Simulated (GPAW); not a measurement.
# Mg3GaO4 (Pm-3m) in GPAW: notebook

One crystal, Mg3GaO4, is run at these levels: r2SCAN, PBE, TB-mBJ; tasks: equation of state, band structure, single point.

All numbers are computed with GPAW 26.7.0; they aren't measurements. Logs are shortened: lines on timing, memory, paths and dates and some standing lists are left out, and cuts for length are marked. The log counts tension as positive stress, the text compression.

### Step 1. The structure

Symmetry: Pm-3m, No. 221, cubic system. Conventional cell: a = 4.363 Å, b = 4.363 Å, c = 4.363 Å, α = 90.00°, β = 90.00°, γ = 90.00°. Ga (site symmetry m-3m) has 6 O at 2.18 Å as nearest neighbours. Mg (site symmetry 4/mmm) is surrounded by 6 O at 2.18 Å. O (site symmetry 4/mmm) is surrounded by 2 Ga at 2.18 Å and 4 Mg at 2.18 Å. Around O (site symmetry m-3m) lie 6 Mg at 2.18 Å.

The cell comes from a database or a generator and needn't be the stable form of this composition.

### Step 2. Equation of state, r2SCAN

The input, run.py:

```python
from ase import Atoms
from ase.eos import EquationOfState
from ase.io import Trajectory
from ase.units import GPa
from gpaw import GPAW, PW

atoms = Atoms(['Ga', 'Mg', 'Mg', 'Mg', 'O', 'O', 'O', 'O'],
              cell=[[4.363491, 0.0, 0.0],
                    [0.0, 4.363491, 0.0],
                    [0.0, 0.0, 4.363491]],
              scaled_positions=[[0.0, 0.0, 0.0],
                                [0.5, 0.5, 0.0],
                                [0.5, 0.0, 0.5],
                                [0.0, 0.5, 0.5],
                                [0.0, 0.5, 0.0],
                                [0.0, 0.0, 0.5],
                                [0.5, 0.5, 0.5],
                                [0.5, 0.0, 0.0]],
              pbc=True)

traj = Trajectory('eos.traj', 'w')
volumes, energies = [], []
for x in [0.94, 0.96, 0.98, 1.0, 1.02, 1.04, 1.06]:
    a = atoms.copy()
    a.set_cell(atoms.cell * x**(1 / 3), scale_atoms=True)
    calc = GPAW(mode=PW(800),
                xc='MGGA_X_R2SCAN+MGGA_C_R2SCAN',
                kpts={'size': (5, 5, 5), 'gamma': True},
                occupations={'name': 'fermi-dirac', 'width': 0.05},
                nbands=48,
                convergence={'density': 1e-05, 'energy': 1e-05},
                maxiter=150,
                txt=f'eos-{x:.2f}.txt')
    a.calc = calc
    energies.append(a.get_potential_energy(force_consistent=True))
    volumes.append(a.get_volume())
    p = -a.get_stress()[:3].mean() / GPa
    calc.write(f'eos-{x:.2f}.gpw')
    traj.write(a)
    print(f'{x:.2f} {volumes[-1]:10.4f} A^3 {energies[-1]:14.6f} eV {p:9.3f} GPa', flush=True)

v0, e0, B = EquationOfState(volumes, energies, eos='birchmurnaghan').fit()
print(f'V0 = {v0:.4f} A^3, E0 = {e0:.6f} eV, B0 = {B / GPa:.2f} GPa')
```

Potentials or basis: GPAW PAW data sets (gpaw-data 1.2.1), pw.

Run with:

```sh
$ OMP_NUM_THREADS=1 python run.py
```

The log of the run:

```text
__  _  _
 | _ |_)|_||  |
 |__||  | ||/\| - 26.7.0

Input parameters:
  mode=PW(ecut=800.0),
  convergence={'density': 1e-05, 'energy': 1e-05},
  kpts=MonkhorstPack(size=(5, 5, 5), gamma=True),
  maxiter=150,
  nbands=48,
  occupations=Occupations(name='fermi-dirac', width=0.05),
  xc=XC(name='MGGA_X_R2SCAN+MGGA_C_R2SCAN')

Diagonalizing LCAO Hamiltonian
Converting LCAO to pw mode
    .----------.
   /|          |
  / |          |
 *  |          |
 |Mg|   O      |
 |  .----------.
 O /   Mg     /
 |/     Mg   /
 Ga----O----*

Atoms  # Å, Bohr magnetons
|   | symbol |        x |        y |        z |    initial magnetic moments |
|---|--------|----------|----------|----------|-----------------------------|
| 0 |     Ga | 0.000000 | 0.000000 | 0.000000 | ( 0.0000,  0.0000,  0.0000) |
| 1 |     Mg | 2.137208 | 2.137208 | 0.000000 | ( 0.0000,  0.0000,  0.0000) |
| 2 |     Mg | 2.137208 | 0.000000 | 2.137208 | ( 0.0000,  0.0000,  0.0000) |
| 3 |     Mg | 0.000000 | 2.137208 | 2.137208 | ( 0.0000,  0.0000,  0.0000) |
| 4 |      O | 0.000000 | 2.137208 | 0.000000 | ( 0.0000,  0.0000,  0.0000) |
| 5 |      O | 0.000000 | 0.000000 | 2.137208 | ( 0.0000,  0.0000,  0.0000) |
| 6 |      O | 2.137208 | 2.137208 | 2.137208 | ( 0.0000,  0.0000,  0.0000) |
| 7 |      O | 2.137208 | 0.000000 | 0.000000 | ( 0.0000,  0.0000,  0.0000) |

Unit cell  # Å
| periodic |        x |        y |        z |  lengths |    angles |
|----------|----------|----------|----------|----------|-----------|
|      yes | 4.274415 | 0.000000 | 0.000000 | 4.274415 | 90.000000 |
|      yes | 0.000000 | 4.274415 | 0.000000 | 4.274415 | 90.000000 |
|      yes | 0.000000 | 0.000000 | 4.274415 | 4.274415 | 90.000000 |

Number of symmetries: 48
Symmetry operations  # r_c * U_cc + t_c -> r_c
|    | kind |            matrix            |
|----|------|------------------------------|
|  0 |  E   |  1, 0, 0,  0, 1, 0,  0, 0, 1 |
|  1 |  σ   |  1, 0, 0,  0, 1, 0,  0, 0,-1 |
|  2 |  σ   |  1, 0, 0,  0, 0, 1,  0, 1, 0 |
|  3 |  C4  |  1, 0, 0,  0, 0, 1,  0,-1, 0 |
|  4 |  C4  |  1, 0, 0,  0, 0,-1,  0, 1, 0 |
|  5 |  σ   |  1, 0, 0,  0, 0,-1,  0,-1, 0 |
|  6 |  σ   |  1, 0, 0,  0,-1, 0,  0, 0, 1 |
|  7 |  C2  |  1, 0, 0,  0,-1, 0,  0, 0,-1 |
|  8 |  σ   |  0, 1, 0,  1, 0, 0,  0, 0, 1 |
|  9 |  C2  |  0, 1, 0,  1, 0, 0,  0, 0,-1 |
| 10 |  C3  |  0, 1, 0,  0, 0, 1,  1, 0, 0 |
| 11 |  S6  |  0, 1, 0,  0, 0, 1, -1, 0, 0 |
| 12 |  S6  |  0, 1, 0,  0, 0,-1,  1, 0, 0 |
| 13 |  C3  |  0, 1, 0,  0, 0,-1, -1, 0, 0 |
| 14 |  C4  |  0, 1, 0, -1, 0, 0,  0, 0, 1 |
| 15 |  S4  |  0, 1, 0, -1, 0, 0,  0, 0,-1 |
| 16 |  C3  |  0, 0, 1,  1, 0, 0,  0, 1, 0 |
| 17 |  S6  |  0, 0, 1,  1, 0, 0,  0,-1, 0 |
| 18 |  σ   |  0, 0, 1,  0, 1, 0,  1, 0, 0 |
| 19 |  C4  |  0, 0, 1,  0, 1, 0, -1, 0, 0 |
| 20 |  C2  |  0, 0, 1,  0,-1, 0,  1, 0, 0 |
| 21 |  S4  |  0, 0, 1,  0,-1, 0, -1, 0, 0 |
| 22 |  S6  |  0, 0, 1, -1, 0, 0,  0, 1, 0 |
| 23 |  C3  |  0, 0, 1, -1, 0, 0,  0,-1, 0 |
| 24 |  S6  |  0, 0,-1,  1, 0, 0,  0, 1, 0 |
| 25 |  C3  |  0, 0,-1,  1, 0, 0,  0,-1, 0 |
| 26 |  C4  |  0, 0,-1,  0, 1, 0,  1, 0, 0 |
| 27 |  σ   |  0, 0,-1,  0, 1, 0, -1, 0, 0 |
| 28 |  S4  |  0, 0,-1,  0,-1, 0,  1, 0, 0 |
| 29 |  C2  |  0, 0,-1,  0,-1, 0, -1, 0, 0 |
| 30 |  C3  |  0, 0,-1, -1, 0, 0,  0, 1, 0 |
| 31 |  S6  |  0, 0,-1, -1, 0, 0,  0,-1, 0 |
| 32 |  C4  |  0,-1, 0,  1, 0, 0,  0, 0, 1 |
| 33 |  S4  |  0,-1, 0,  1, 0, 0,  0, 0,-1 |
[... 87 lines left out ...]
    valence: 10
    core:    2
    charge:  0.0  # [|e|]
    compensation charges:
      type: gauss
      rc: 0.33  # [Å]
      lmax: 2
    cutoffs:
      filter: 1.86  # [Å]
      core: 0.54  # [Å]
    projectors
    | kind |    occ | energy [eV] | rcut [Å] |
    |------|--------|-------------|----------|
    |   2s |  2.000 |     -79.840 |    1.090 |
    |   3s |  2.000 |      -4.705 |    1.090 |
    |   2p |  6.000 |     -46.613 |    1.085 |
    |   3p |  0.000 |      -1.330 |    1.085 |
    |    d |        |       0.000 |    1.037 |

    Using partial waves for Mg as LCAO basis

  O:
    name:    Oxygen
    Z:       8.0
    valence: 6
    core:    2
    charge:  0.0  # [|e|]
    compensation charges:
      type: gauss
      rc: 0.21  # [Å]
      lmax: 2
    cutoffs:
      filter: 1.17  # [Å]
      core: 0.83  # [Å]
    projectors
    | kind |    occ | energy [eV] | rcut [Å] |
    |------|--------|-------------|----------|
    |   2s |  2.000 |     -23.961 |    0.688 |
    |   2p |  4.000 |      -9.029 |    0.598 |
    |    s |        |       3.251 |    0.688 |
    |    p |        |      18.182 |    0.598 |
    |    d |        |       0.000 |    0.619 |

    Using partial waves for O as LCAO basis

Reference energy: -77397.015400  # eV

eigensolver:
  PPCG
  Converge bands: occupied
  niter=2

density mixing:
  MSR1-Mixer
  Pratt-step length: 0.05
  Maximum mixing coefficient: 0.75
  Old densities: 10
  SVD Regularization: 0.005
  Good broyden scale: 1.0
  Trust region scale: 1.0
  Backstep threshold: 4.0
  History deletion threshold: 6.0
  Fourier metric: weight=20.0, sigma=0.015

occupation numbers:
  Fermi-Dirac:
    width: 0.0500  # eV

poisson solver:
  ecut: 6400.0  # eV

xc functional:
  name: MGGA_X_R2SCAN+MGGA_C_R2SCAN with 2 nearest neighbor stencil

convergence criteria:
- Maximum integral of absolute [dens]ity change: 1e-05 electrons / valence electron
- Maximum [total energy] change in last 3 cyles: 1e-05 eV / valence electron
- Maximum integral of absolute [eigenst]ate change: 4e-08 eV^2 / valence electron
maximum number of iterations: 150

SCF iterations
|iter     | |      energy | eigst |  dens |
|---------|-|-------------|-------|-------|
|iter:   1| |  -86.664962 | +0.55 |       |
|iter:   2| |  -69.839396 | -1.21 | -0.93 |
|iter:   3| |  -66.674370 | -0.88 | -0.98 |
|iter:   4| |  -66.849670 | -2.52 | -1.50 |
|iter:   5| |  -66.882674 | -2.59 | -1.77 |
|iter:   6| |  -66.882298 | -4.14 | -2.83 |
|iter:   7| |  -66.882308c| -5.21 | -3.13 |
|iter:   8| |  -66.882351c| -5.75 | -3.48 |
|iter:   9| |  -66.882351c| -7.31 | -4.36 |
|iter:  10| |  -66.882351c| -7.66c| -5.20c|

Converged in 10 steps
Energy contributions relative to reference atoms: (reference = -77397.015400)

Energy contributions:
  Kinetic:          81.719806
  Coulomb:         -69.340963
  Zero:              0.567747
  External:          0.000000
  Xc:              -79.823089
  Entropy:          -0.011705
  Spinorbit:         0.000000
  ----------------------------
  Free energy:     -66.888204
  Extrapolated:    -66.882351

dipole moment: (-41.058723, -41.058723, -41.058723)  # |e|*Ang

Fermi level: 10.034
Eigenvalues  # (at kpt = [0.000, 0.000, 0.000])
| band index |      eig [eV] | occ [0-2] |
|------------|---------------|-----------|
|          0 |       -70.700 |     2.000 |
|        ... |               |           |
|         21 |         2.840 |     2.000 |
|         22 |         3.133 |     2.000 |
|         23 |         3.133 |     2.000 |
|         24 |         3.133 |     2.000 |
|         25 |         4.415 |     2.000 |
|         26 |         4.415 |     2.000 |
[... 8 lines left out ...]
|         35 |        17.452 |     0.000 |
|         36 |        17.452 |     0.000 |
|        ... |               |           |
|         47 |        24.903 |     0.000 |

No gap
No difference between direct/indirect transitions

Stress tensor  # eV/Ang^3
|         x |         y |         z |
|-----------|-----------|-----------|
| -0.032068 | -0.000000 |  0.000000 |
| -0.000000 | -0.032068 |  0.000000 |
|  0.000000 |  0.000000 | -0.032068 |

# Writing to eos-0.94.gpw (mode='')
```

stdout:

```text
0.94    78.0962 A^3     -66.888204 eV     5.138 GPa
0.96    79.7579 A^3     -66.926128 eV     1.402 GPa
0.98    81.4195 A^3     -66.924537 eV    -1.962 GPa
1.00    83.0811 A^3     -66.889839 eV    -4.978 GPa
1.02    84.7427 A^3     -66.825201 eV    -7.689 GPa
1.04    86.4043 A^3     -66.734072 eV   -10.122 GPa
1.06    88.0660 A^3     -66.619190 eV   -12.301 GPa
V0 = 80.5365 A^3, E0 = -66.929797 eV, B0 = 168.99 GPa
```

eos-0.96.txt:

```text
SCF iterations
|iter     | |      energy | eigst |  dens |
|---------|-|-------------|-------|-------|
|iter:   1| |  -86.737920 | +0.55 |       |
|iter:   2| |  -69.850289 | -1.23 | -0.93 |
|iter:   3| |  -66.711524 | -0.89 | -0.97 |
|iter:   4| |  -66.887068 | -2.51 | -1.50 |
|iter:   5| |  -66.920471 | -2.56 | -1.76 |
[... 43 lines left out ...]
|         35 |        17.032 |     0.000 |
|         36 |        17.032 |     0.000 |
|        ... |               |           |
|         47 |        24.523 |     0.000 |

No gap
No difference between direct/indirect transitions

Stress tensor  # eV/Ang^3
|         x |         y |         z |
|-----------|-----------|-----------|
| -0.008749 | -0.000000 |  0.000000 |
| -0.000000 | -0.008749 |  0.000000 |
|  0.000000 |  0.000000 | -0.008749 |

# Writing to eos-0.96.gpw (mode='')
```

Wall time 11 min (1 thread of Arm Neoverse V2, shared host); peak memory 0.88 GiB.

What came out:

```
Equilibrium volume : 10.07 Å³/atom (rough: see the caveat)
Bulk modulus       : 169 GPa (rough)
```

Energy against volume, from the lowest point:
```tsv
volume (Å³/atom)	energy (meV/atom)
9.762	4.74
9.970	0.00
10.177	0.20
10.385	4.54
10.593	12.62
10.801	24.01
11.008	38.37
```

Caveat: the data sets keep Ga 3d, Li 1s and Be 1s frozen, and some such compounds lay over 1.5 % in volume off other programs; the PAW data sets were made with another functional, which shifts forces and pressure a little.

### Step 3. Band structure, PBE

The input, run.py:

```python
from ase import Atoms
from ase.dft.bandgap import bandgap
from ase.io import write
from ase.units import GPa
from gpaw import GPAW, PW

atoms = Atoms(['Ga', 'Mg', 'Mg', 'Mg', 'O', 'O', 'O', 'O'],
              cell=[[4.363491, 0.0, 0.0],
                    [0.0, 4.363491, 0.0],
                    [0.0, 0.0, 4.363491]],
              scaled_positions=[[0.0, 0.0, 0.0],
                                [0.5, 0.5, 0.0],
                                [0.5, 0.0, 0.5],
                                [0.0, 0.5, 0.5],
                                [0.0, 0.5, 0.0],
                                [0.0, 0.0, 0.5],
                                [0.5, 0.5, 0.5],
                                [0.5, 0.0, 0.0]],
              pbc=True)

calc = GPAW(mode=PW(800),
            xc='PBE',
            kpts={'size': (5, 5, 5), 'gamma': True},
            occupations={'name': 'fermi-dirac', 'width': 0.05},
            nbands=48,
            convergence={'density': 1e-05, 'energy': 1e-05},
            maxiter=150,
            txt='gpaw.txt')
atoms.calc = calc
energy = atoms.get_potential_energy()
forces = atoms.get_forces()
stress = atoms.get_stress()
calc.write('gs.gpw')
write('result.traj', atoms)
print(f'Energy: {energy:.6f} eV')
print('Forces (eV/A):')
print(forces.round(4))
print('Stress (GPa):', (stress / GPa).round(3))
print('Fermi level:', round(calc.get_fermi_level(), 4), 'eV')
print(f'Gap: {bandgap(calc)[0]:.4f} eV, direct: {bandgap(calc, direct=True)[0]:.4f} eV')

path = atoms.cell.bandpath('GXMGRX,MR', npoints=60, eps=1e-4)
bs_calc = calc.fixed_density(kpts=path, symmetry='off', nbands=69,
                             convergence={'bands': 'CBM+6.0', 'eigenstates': 1e-6}, txt='bands.txt')
bs = bs_calc.band_structure()
bs.write('bs.json')
print(f'Gap on the path: {bandgap(bs_calc)[0]:.4f} eV')
```

Potentials or basis: GPAW PAW data sets (gpaw-data 1.2.1), pw.

Run with:

```sh
$ OMP_NUM_THREADS=1 python run.py
```

gpaw.txt:

```text
__  _  _
 | _ |_)|_||  |
 |__||  | ||/\| - 26.7.0

Input parameters:
  mode=PW(ecut=800.0),
  convergence={'density': 1e-05, 'energy': 1e-05},
  kpts=MonkhorstPack(size=(5, 5, 5), gamma=True),
  maxiter=150,
  nbands=48,
  occupations=Occupations(name='fermi-dirac', width=0.05),
  xc=XC(name='PBE')

Diagonalizing LCAO Hamiltonian
Converting LCAO to pw mode
    .----------.
   /|          |
  / |          |
 *  |          |
 |Mg|   O      |
 |  .----------.
 O /  Mg      /
 |/     Mg   /
 Ga---O-----*

Atoms  # Å, Bohr magnetons
|   | symbol |        x |        y |        z |    initial magnetic moments |
|---|--------|----------|----------|----------|-----------------------------|
| 0 |     Ga | 0.000000 | 0.000000 | 0.000000 | ( 0.0000,  0.0000,  0.0000) |
| 1 |     Mg | 2.181745 | 2.181745 | 0.000000 | ( 0.0000,  0.0000,  0.0000) |
| 2 |     Mg | 2.181745 | 0.000000 | 2.181745 | ( 0.0000,  0.0000,  0.0000) |
| 3 |     Mg | 0.000000 | 2.181745 | 2.181745 | ( 0.0000,  0.0000,  0.0000) |
| 4 |      O | 0.000000 | 2.181745 | 0.000000 | ( 0.0000,  0.0000,  0.0000) |
| 5 |      O | 0.000000 | 0.000000 | 2.181745 | ( 0.0000,  0.0000,  0.0000) |
| 6 |      O | 2.181745 | 2.181745 | 2.181745 | ( 0.0000,  0.0000,  0.0000) |
| 7 |      O | 2.181745 | 0.000000 | 0.000000 | ( 0.0000,  0.0000,  0.0000) |

Unit cell  # Å
| periodic |        x |        y |        z |  lengths |    angles |
|----------|----------|----------|----------|----------|-----------|
|      yes | 4.363491 | 0.000000 | 0.000000 | 4.363491 | 90.000000 |
|      yes | 0.000000 | 4.363491 | 0.000000 | 4.363491 | 90.000000 |
|      yes | 0.000000 | 0.000000 | 4.363491 | 4.363491 | 90.000000 |

Number of symmetries: 48
Symmetry operations  # r_c * U_cc + t_c -> r_c
|    | kind |            matrix            |
|----|------|------------------------------|
|  0 |  E   |  1, 0, 0,  0, 1, 0,  0, 0, 1 |
|  1 |  σ   |  1, 0, 0,  0, 1, 0,  0, 0,-1 |
|  2 |  σ   |  1, 0, 0,  0, 0, 1,  0, 1, 0 |
|  3 |  C4  |  1, 0, 0,  0, 0, 1,  0,-1, 0 |
|  4 |  C4  |  1, 0, 0,  0, 0,-1,  0, 1, 0 |
|  5 |  σ   |  1, 0, 0,  0, 0,-1,  0,-1, 0 |
|  6 |  σ   |  1, 0, 0,  0,-1, 0,  0, 0, 1 |
|  7 |  C2  |  1, 0, 0,  0,-1, 0,  0, 0,-1 |
|  8 |  σ   |  0, 1, 0,  1, 0, 0,  0, 0, 1 |
|  9 |  C2  |  0, 1, 0,  1, 0, 0,  0, 0,-1 |
| 10 |  C3  |  0, 1, 0,  0, 0, 1,  1, 0, 0 |
| 11 |  S6  |  0, 1, 0,  0, 0, 1, -1, 0, 0 |
| 12 |  S6  |  0, 1, 0,  0, 0,-1,  1, 0, 0 |
| 13 |  C3  |  0, 1, 0,  0, 0,-1, -1, 0, 0 |
| 14 |  C4  |  0, 1, 0, -1, 0, 0,  0, 0, 1 |
| 15 |  S4  |  0, 1, 0, -1, 0, 0,  0, 0,-1 |
| 16 |  C3  |  0, 0, 1,  1, 0, 0,  0, 1, 0 |
| 17 |  S6  |  0, 0, 1,  1, 0, 0,  0,-1, 0 |
| 18 |  σ   |  0, 0, 1,  0, 1, 0,  1, 0, 0 |
| 19 |  C4  |  0, 0, 1,  0, 1, 0, -1, 0, 0 |
| 20 |  C2  |  0, 0, 1,  0,-1, 0,  1, 0, 0 |
[... 142 lines left out ...]

    Using partial waves for O as LCAO basis

Reference energy: -77397.015400  # eV

eigensolver:
  PPCG
  Converge bands: occupied
  niter=2

density mixing:
  MSR1-Mixer
  Pratt-step length: 0.05
  Maximum mixing coefficient: 0.75
  Old densities: 10
  SVD Regularization: 0.005
  Good broyden scale: 1.0
  Trust region scale: 1.0
  Backstep threshold: 4.0
  History deletion threshold: 6.0
  Fourier metric: weight=20.0, sigma=0.015

occupation numbers:
  Fermi-Dirac:
    width: 0.0500  # eV

poisson solver:
  ecut: 6400.0  # eV

xc functional:
  name: PBE with 2 nearest neighbor stencil

convergence criteria:
- Maximum integral of absolute [dens]ity change: 1e-05 electrons / valence electron
- Maximum [total energy] change in last 3 cyles: 1e-05 eV / valence electron
- Maximum integral of absolute [eigenst]ate change: 4e-08 eV^2 / valence electron
maximum number of iterations: 150

SCF iterations
|iter     | |      energy | eigst |  dens |
|---------|-|-------------|-------|-------|
|iter:   1| |  -51.435785 | +0.45 |       |
|iter:   2| |  -49.984772 | -1.25 | -0.93 |
|iter:   3| |  -46.282792 | -1.11 | -0.99 |
|iter:   4| |  -46.263406 | -2.42 | -1.51 |
|iter:   5| |  -46.283635 | -2.51 | -1.77 |
|iter:   6| |  -46.283294 | -4.38 | -2.66 |
|iter:   7| |  -46.283436c| -5.64 | -3.06 |
|iter:   8| |  -46.283488c| -6.08 | -3.39 |
|iter:   9| |  -46.283488c| -7.62c| -4.37 |
|iter:  10| |  -46.283488c| -7.61c| -5.04c|

Converged in 10 steps
Energy contributions relative to reference atoms: (reference = -77397.015400)

Energy contributions:
  Kinetic:          49.945640
  Coulomb:         -44.686080
  Zero:              0.843808
  External:          0.000000
  Xc:              -52.380678
  Entropy:          -0.012357
  Spinorbit:         0.000000
  ----------------------------
  Free energy:     -46.289667
  Extrapolated:    -46.283488

dipole moment: (-41.960516, -41.960516, -41.960516)  # |e|*Ang

Fermi level: 8.791
Eigenvalues  # (at kpt = [0.000, 0.000, 0.000])
| band index |      eig [eV] | occ [0-2] |
|------------|---------------|-----------|
|          0 |       -68.412 |     2.000 |
|        ... |               |           |
|         21 |         2.819 |     2.000 |
|         22 |         3.087 |     2.000 |
|         23 |         3.087 |     2.000 |
|         24 |         3.087 |     2.000 |
|         25 |         4.271 |     2.000 |
|         26 |         4.271 |     2.000 |
[... 8 lines left out ...]
|         35 |        15.634 |     0.000 |
|         36 |        15.634 |     0.000 |
|        ... |               |           |
|         47 |        23.860 |     0.000 |

No gap
No difference between direct/indirect transitions

Forces  # eV/Ang
|        x |        y |        z |
|----------|----------|----------|
| -0.00000 | -0.00000 | -0.00000 |  # Ga   0
| -0.00000 | -0.00000 |  0.00000 |  # Mg   1
| -0.00000 |  0.00000 | -0.00000 |  # Mg   2
|  0.00000 | -0.00000 | -0.00000 |  # Mg   3
|  0.00000 |  0.00000 |  0.00000 |  # O    4
|  0.00000 |  0.00000 |  0.00000 |  # O    5
|  0.00000 |  0.00000 |  0.00000 |  # O    6
|  0.00000 | -0.00000 |  0.00000 |  # O    7

Stress tensor  # eV/Ang^3
|         x |         y |        z |
|-----------|-----------|----------|
|  0.000828 | -0.000000 | 0.000000 |
| -0.000000 |  0.000828 | 0.000000 |
|  0.000000 |  0.000000 | 0.000828 |

# Writing to gs.gpw (mode='')
```

stdout:

```text
Energy: -46.283488 eV
Forces (eV/A):
[[-0. -0. -0.]
 [-0. -0.  0.]
 [-0.  0. -0.]
 [ 0. -0. -0.]
 [ 0.  0.  0.]
 [ 0.  0.  0.]
 [ 0.  0.  0.]
 [ 0. -0.  0.]]
Stress (GPa): [ 0.133  0.133  0.133  0.     0.    -0.   ]
Fermi level: 8.7911 eV
Gap: 0.0000 eV, direct: 0.0000 eV
Gap on the path: 0.0000 eV
```

It took 3.5 min on 1 thread of Arm Neoverse V2, shared host; peak memory 0.65 GiB.

What came out:

| Property | Result |
| --- | --- |
| Free energy | -46.2897 eV |
| Pressure | -0.1 GPa |
| Band gap along the path | none (metal or under the smearing width) |

Levels at the corners of the path, in eV from the Fermi level:
```csv
point,band 25,band 26,band 27,band 28,band 29,band 30,band 31,band 32
Γ,-5.70,-4.52,-4.52,-4.52,-3.67,1.03,4.52,4.52
X,-5.37,-5.37,-5.05,-5.05,-0.22,2.43,4.49,5.74
M,-5.04,-4.99,-4.99,-4.79,1.64,2.96,2.96,4.16
Γ,-5.70,-4.52,-4.52,-4.52,-3.67,1.03,4.52,4.52
R,-4.92,-4.92,-4.78,-4.78,1.62,1.62,1.62,2.86
X,-5.37,-5.37,-5.05,-5.05,-0.22,2.43,4.49,5.74
M,-5.04,-4.99,-4.99,-4.79,1.64,2.96,2.96,4.16
R,-4.92,-4.92,-4.78,-4.78,1.62,1.62,1.62,2.86
```

Caveat: the data sets keep Ga 3d, Li 1s and Be 1s frozen, and some such compounds lay over 1.5 % in volume off other programs; an odd number of electrons without spin polarisation forces a metal; a magnetic or distorted state may lie lower.

(Continued in part 2 of 2.)
